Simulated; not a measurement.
# Ta: response to strain

Aim: deform Ta (equal xy, yz and zx engineering shear strains of -1 %) and compute stress, forces and field gradients with LAPW, PAW and all-electron datasets made for the crystal.

Method: DFT PBEsol, scalar-relativistic.

### 1 The structure to begin with

Symmetry: Fm-3m, No. 225, cubic system. The conventional cell has a = 4.220 Å, b = 4.220 Å, c = 4.220 Å, α = 90.00°, β = 90.00°, γ = 90.00°. Ta (site symmetry m-3m) has 12 Ta at 2.98 Å as nearest neighbours.

Structure file:

```
Ta
1.0
     0.00000    2.11000    2.11000
     2.11000    0.00000    2.11000
     2.11000    2.11000    0.00000
Ta
1
Cartesian
  0.0000 0.0000 0.0000
```

### 2 After the deformation

Space group Fm-3m before, R-3m after.

### 3 LAPW, all electrons

input.yaml reads:

```yaml
crystal:
  lattice:
    - [-0.0211, 2.09945, 2.09945]
    - [2.09945, -0.0211, 2.09945]
    - [2.09945, 2.09945, -0.0211]
  atoms:
    - { symbol: Ta, position: [0.0, 0.0, 0.0] }
kpoints:
  mp_grid: { grid: [17, 17, 17] }
  band_path:
    path:
      - [0.0, 0.0, 0.0]
      - [0.5, 0.5, 0.5]
      - [0.2525443832, 0.5, 0.7474556168]
      - [-0.2525443832, 0.2525443832, 0.5]
      - [0.0, 0.0, 0.5]
      - [0.0, 0.0, 0.0]
      - [-0.3762721916, 0.0, 0.3762721916]
      - [0.0, 0.3762721916, 0.6237278084]
      - [0.0, 0.5, 0.5]
    npoints: 5
scf:
  occupations: { method: fermi_dirac, width: 0.05 }
hamiltonian:
  xc: pbesol
  pseudopotentials: { kind: all_electron, lapw: { basis_error: 0.001 } }
output:
  forces: true
  stress: true
  eigenvalues: true
```

Run with:

```bash
$ dft run input.yaml --threads 1 --pin off --max-ram 3072MiB --backend cpu --events-out ev --progress --plain --runs-dir out
```

The log of the run, cut to the lines that bear on the results:

```text
LAPW: plane waves up to 7.891 Å⁻¹, error target 1.0e-3 eV per atom; small_component_spin mean_spin; Ta in spheres of 1.485 Å, 37 of its electrons in bands, Dirac shells []
[...]
Pseudopotentials: kind: all_electron
Pseudopotential: Ta, LAPW, valence charge 37, Koelling and Harmon's equation, gaussian nucleus
Functional definition: PBEsol
[...]
Crystal: 1 atoms, lattice volume = 18.786 Å³
Basis set: ecut = 237.21361806383908 eV, 169 PW (Γ), exchange–correlation at level 2
Bands: 23, of which v1, the nominal top of the filled ones, is band 19 counted from 1 (18 counted from 0)
Symmetry: 12 space group operations
Space group: R-3m (ITA 166), of the structure as read, at distance tolerance 2.7e-5 Å
k-points: 489 of 4913
[...]
SCF iter   1: F=—  HF=-424443.285236 eV  |F-HF|=—  |Δ(HF+E_count)|=         —  Δρ=2.76e-2  dr2=8.64e-2  ethr=2.32e-4  ⟨swp⟩=3.0  Hψ=71055  notcnv=0
[...]
the basis was enlarged: its passes take 268.3 KiB over the memory plan, 1 of 1 planned eigensolver slots
[...]
SCF iter   8: F=-424443.105121 eV  HF=-424443.105121 eV  |F-HF|=3.65e-8  |Δ(HF+E_count)|=   3.78e-7  Δρ=2.08e-5  dr2=7.94e-8  ethr=4.60e-9  ⟨swp⟩=2.0  Hψ=33153  notcnv=0
[...]
NSCF: frozen V_eff on 41 k-points
SCF converged after 8 iterations
Free energy (F): -424443.105121 eV
[...]
E sigma→0 (E₀):  -424443.100252 eV
Entropy (-TS):   -0.009737 eV (-9.737 meV/atom)
Fermi energy:    23.879980 eV
[...]
--- Forces (eV/Å), atoms counted from 1 ---
  atom   1  Ta     0.00000000    -0.00000000    -0.00000000
[...]
--- Stress (GPa, compression-positive) ---
       -6.011061       0.528123       0.528123
        0.528123      -6.011061       0.528123
        0.528123       0.528123      -6.011061
  P = ⅓ Tr σ = -6.0111 GPa (-60.111 kbar)
--- Band table (eV; the first three rows and the last of 489) ---
  k-point 0: bands = ["-192.3818", "-192.3818", "-192.3618", "-192.3612", "-192.3612", "-43.6708", "-9.6823", "-9.6823", "-9.6473", "4.5394", "4.5394", "4.5394", "4.5426", "4.5981", "4.6034", "4.6034", "15.7554", "24.2203", "24.2203", "24.4840", "27.3016", "27.3016", "36.0316"]
[...]
```

It took 58 s on 1 thread of Arm Neoverse V1, shared host; peak memory 0.69 GiB.

This run gives: pressure -6.01 GPa; no gap.

### 4 PAW on the default files

input.yaml reads:

```yaml
crystal:
  lattice:
    - [-0.0211, 2.09945, 2.09945]
    - [2.09945, -0.0211, 2.09945]
    - [2.09945, 2.09945, -0.0211]
  atoms:
    - { symbol: Ta, position: [0.0, 0.0, 0.0] }
kpoints:
  mp_grid: { grid: [17, 17, 17] }
scf:
  occupations: { method: fermi_dirac, width: 0.05 }
hamiltonian:
  xc: pbesol
  pseudopotentials: { kind: paw }
output:
  forces: true
  stress: true
  eigenvalues: true
  efg: { contact_densities: true }
```

Run with:

```bash
$ dft run input.yaml --threads 1 --pin off --max-ram 3072MiB --backend cpu --events-out ev --progress --plain --runs-dir out
```

The log of the run, cut to the lines that bear on the results:

```text
Ta: output.efg is read without spin–orbit coupling, which moves field gradients at and beside such atoms by some per cent and up to a factor of two; PAW files take it under magnetization.noncollinear and magnetization.spin_orbit
[...]
Pseudopotentials: kind: paw
Pseudopotential: Ta, paw, valence charge 13, recommended cutoff 420 eV (normal)
Functional definition: PBEsol
[...]
Crystal: 1 atoms, lattice volume = 18.786 Å³
Basis set: ecut = 420 eV, 339 PW (Γ), exchange–correlation on 40×40×40 points (8 copies of the dense FFT grid, shifted against one another)
Bands: 11, of which v1, the nominal top of the filled ones, is band 7 counted from 1 (6 counted from 0)
Symmetry: 12 space group operations
Space group: R-3m (ITA 166), of the structure as read, at distance tolerance 2.7e-5 Å
k-points: 489 of 4913
[...]
SCF converged after 6 iterations
Free energy (F): -9806.227394 eV
[...]
E sigma→0 (E₀):  -9806.222530 eV
Entropy (-TS):   -0.009727 eV (-9.727 meV/atom)
Fermi energy:    17.968178 eV
[...]
--- Forces (eV/Å), atoms counted from 1 ---
  atom   1  Ta    -0.00000000     0.00000000     0.00000000
[...]
--- Stress (GPa, compression-positive) ---
       -6.020066       0.537710       0.537710
        0.537710      -6.020066       0.537710
        0.537710       0.537710      -6.020066
  P = ⅓ Tr σ = -6.0201 GPa (-60.201 kbar)
--- PAW observables at the nuclei: V_zz in 10²¹ V/m², potentials from the cell's mean, atoms counted from 1 ---
  atom   1  Ta V_zz =    -0.193332   η = 0.0000   by run symmetry: allowed
            electrostatic potential = -14500.332827 V   contact ρ = 8144262.689710 e/Å³
--- Band table (eV; the first three rows and the last of 489) ---
  k-point 0: bands = ["-49.5745", "-15.5847", "-15.5847", "-15.5495", "9.8456", "18.3119", "18.3119", "18.5757", "21.3941", "21.3941", "30.1454"]
[...]
```

Run time: 7.2 s. Hardware: 1 thread of Arm Neoverse V1, shared host; peak memory 0.41 GiB.

In short: pressure -6.02 GPa; no gap; Vzz Ta -0.19 (η = 0.00) (10²¹ V/m²).

### 5 Datasets made for this crystal

input.yaml, as its differences from that of step 4:

```diff
@@ -13,3 +13,3 @@
   xc: pbesol
-  pseudopotentials: { kind: paw }
+  pseudopotentials: { kind: all_electron, datasets: crystal }
 output:
```

Run with:

```bash
$ dft run input.yaml --threads 1 --pin off --max-ram 3072MiB --backend cpu --events-out ev --progress --plain --runs-dir out
```

The log of the run, cut to the lines that bear on the results:

```text
[...]
Ta: output.efg is read without spin–orbit coupling, which moves field gradients at and beside such atoms by some per cent and up to a factor of two; PAW files take it under magnetization.noncollinear and magnetization.spin_orbit
[...]
Pseudopotentials: kind: all_electron
Pseudopotential: Ta, paw, valence charge 27, recommended cutoff 240 eV (normal), Koelling and Harmon's equation, gaussian nucleus
Functional definition: PBEsol
[...]
Crystal: 1 atoms, lattice volume = 18.786 Å³
Basis set: ecut = 240 eV, 169 PW (Γ), exchange–correlation on 32×32×32 points (8 copies of the dense FFT grid, shifted against one another)
Bands: 11, of which v1, the nominal top of the filled ones, is band 7 counted from 1 (6 counted from 0)
Symmetry: 12 space group operations
Space group: R-3m (ITA 166), of the structure as read, at distance tolerance 2.7e-5 Å
k-points: 489 of 4913
[...]
Fermi energy:    23.879953 eV
[...]
  The terms above E_closure are by the made datasets' own strengths, without shells solved beside the bands.
--- Forces (eV/Å), atoms counted from 1 ---
  atom   1  Ta     0.00000000    -0.00000000    -0.00000000
[...]
--- Stress (GPa, compression-positive) ---
       -6.013320       0.527805       0.527805
        0.527805      -6.013320       0.527805
        0.527805       0.527805      -6.013320
  P = ⅓ Tr σ = -6.0133 GPa (-60.133 kbar)
  It holds what live shells' own plane waves past their cutoff add
--- PAW observables at the nuclei: V_zz in 10²¹ V/m², potentials from the cell's mean, atoms counted from 1 ---
  atom   1  Ta V_zz =    -0.234163   η = 0.0000   by run symmetry: allowed
            electrostatic potential = -14497.544630 V   contact ρ = 8140284.152559 e/Å³
--- Band table (eV; the first three rows and the last of 489) ---
  k-point 0: bands = ["-43.6708", "-9.6823", "-9.6823", "-9.6474", "15.7554", "24.2203", "24.2203", "24.4839", "27.3017"]
[...]
```

Wall time 43 s (1 thread of Arm Neoverse V1, shared host); peak memory 0.94 GiB.

In short: pressure -6.01 GPa; no gap; Vzz Ta -0.23 (η = 0.00) (10²¹ V/m²).

### 6 Side by side

Stress (GPa, compression positive):

```csv
method,xx,yy,zz,yz,xz,xy
LAPW,-6.01,-6.01,-6.01,0.53,0.53,0.53
PAW,-6.02,-6.02,-6.02,0.54,0.54,0.54
crystal datasets,-6.01,-6.01,-6.01,0.53,0.53,0.53
```

| method | pressure (GPa) | Vzz Ta (10²¹ V/m²) | SCF cycles, all passes |
| --- | --- | --- | --- |
| LAPW | -6.01 | – | 8 |
| PAW | -6.02 | -0.19 | 6 |
| crystal datasets | -6.01 | -0.23 | 7 |

### 7 Results

| quantity | value |
| --- | --- |
| pressure | LAPW -6.01, PAW -6.02, crystal datasets -6.01 GPa |
| largest shear or deviatoric stress (LAPW) | 0.53 GPa |

**Reading.** The largest part of the stress beyond the pressure is 0.53 GPa in size. No run of the undeformed cell stands beside it, so the pressure holds what the given cell had before the change. PAW: stress within 0.01 GPa of LAPW. Crystal datasets: stress within 0.01 GPa of LAPW. Spin-orbit coupling is left out, though the cell holds Ta; in elements this heavy it can shift bands and gaps by tenths of an eV.
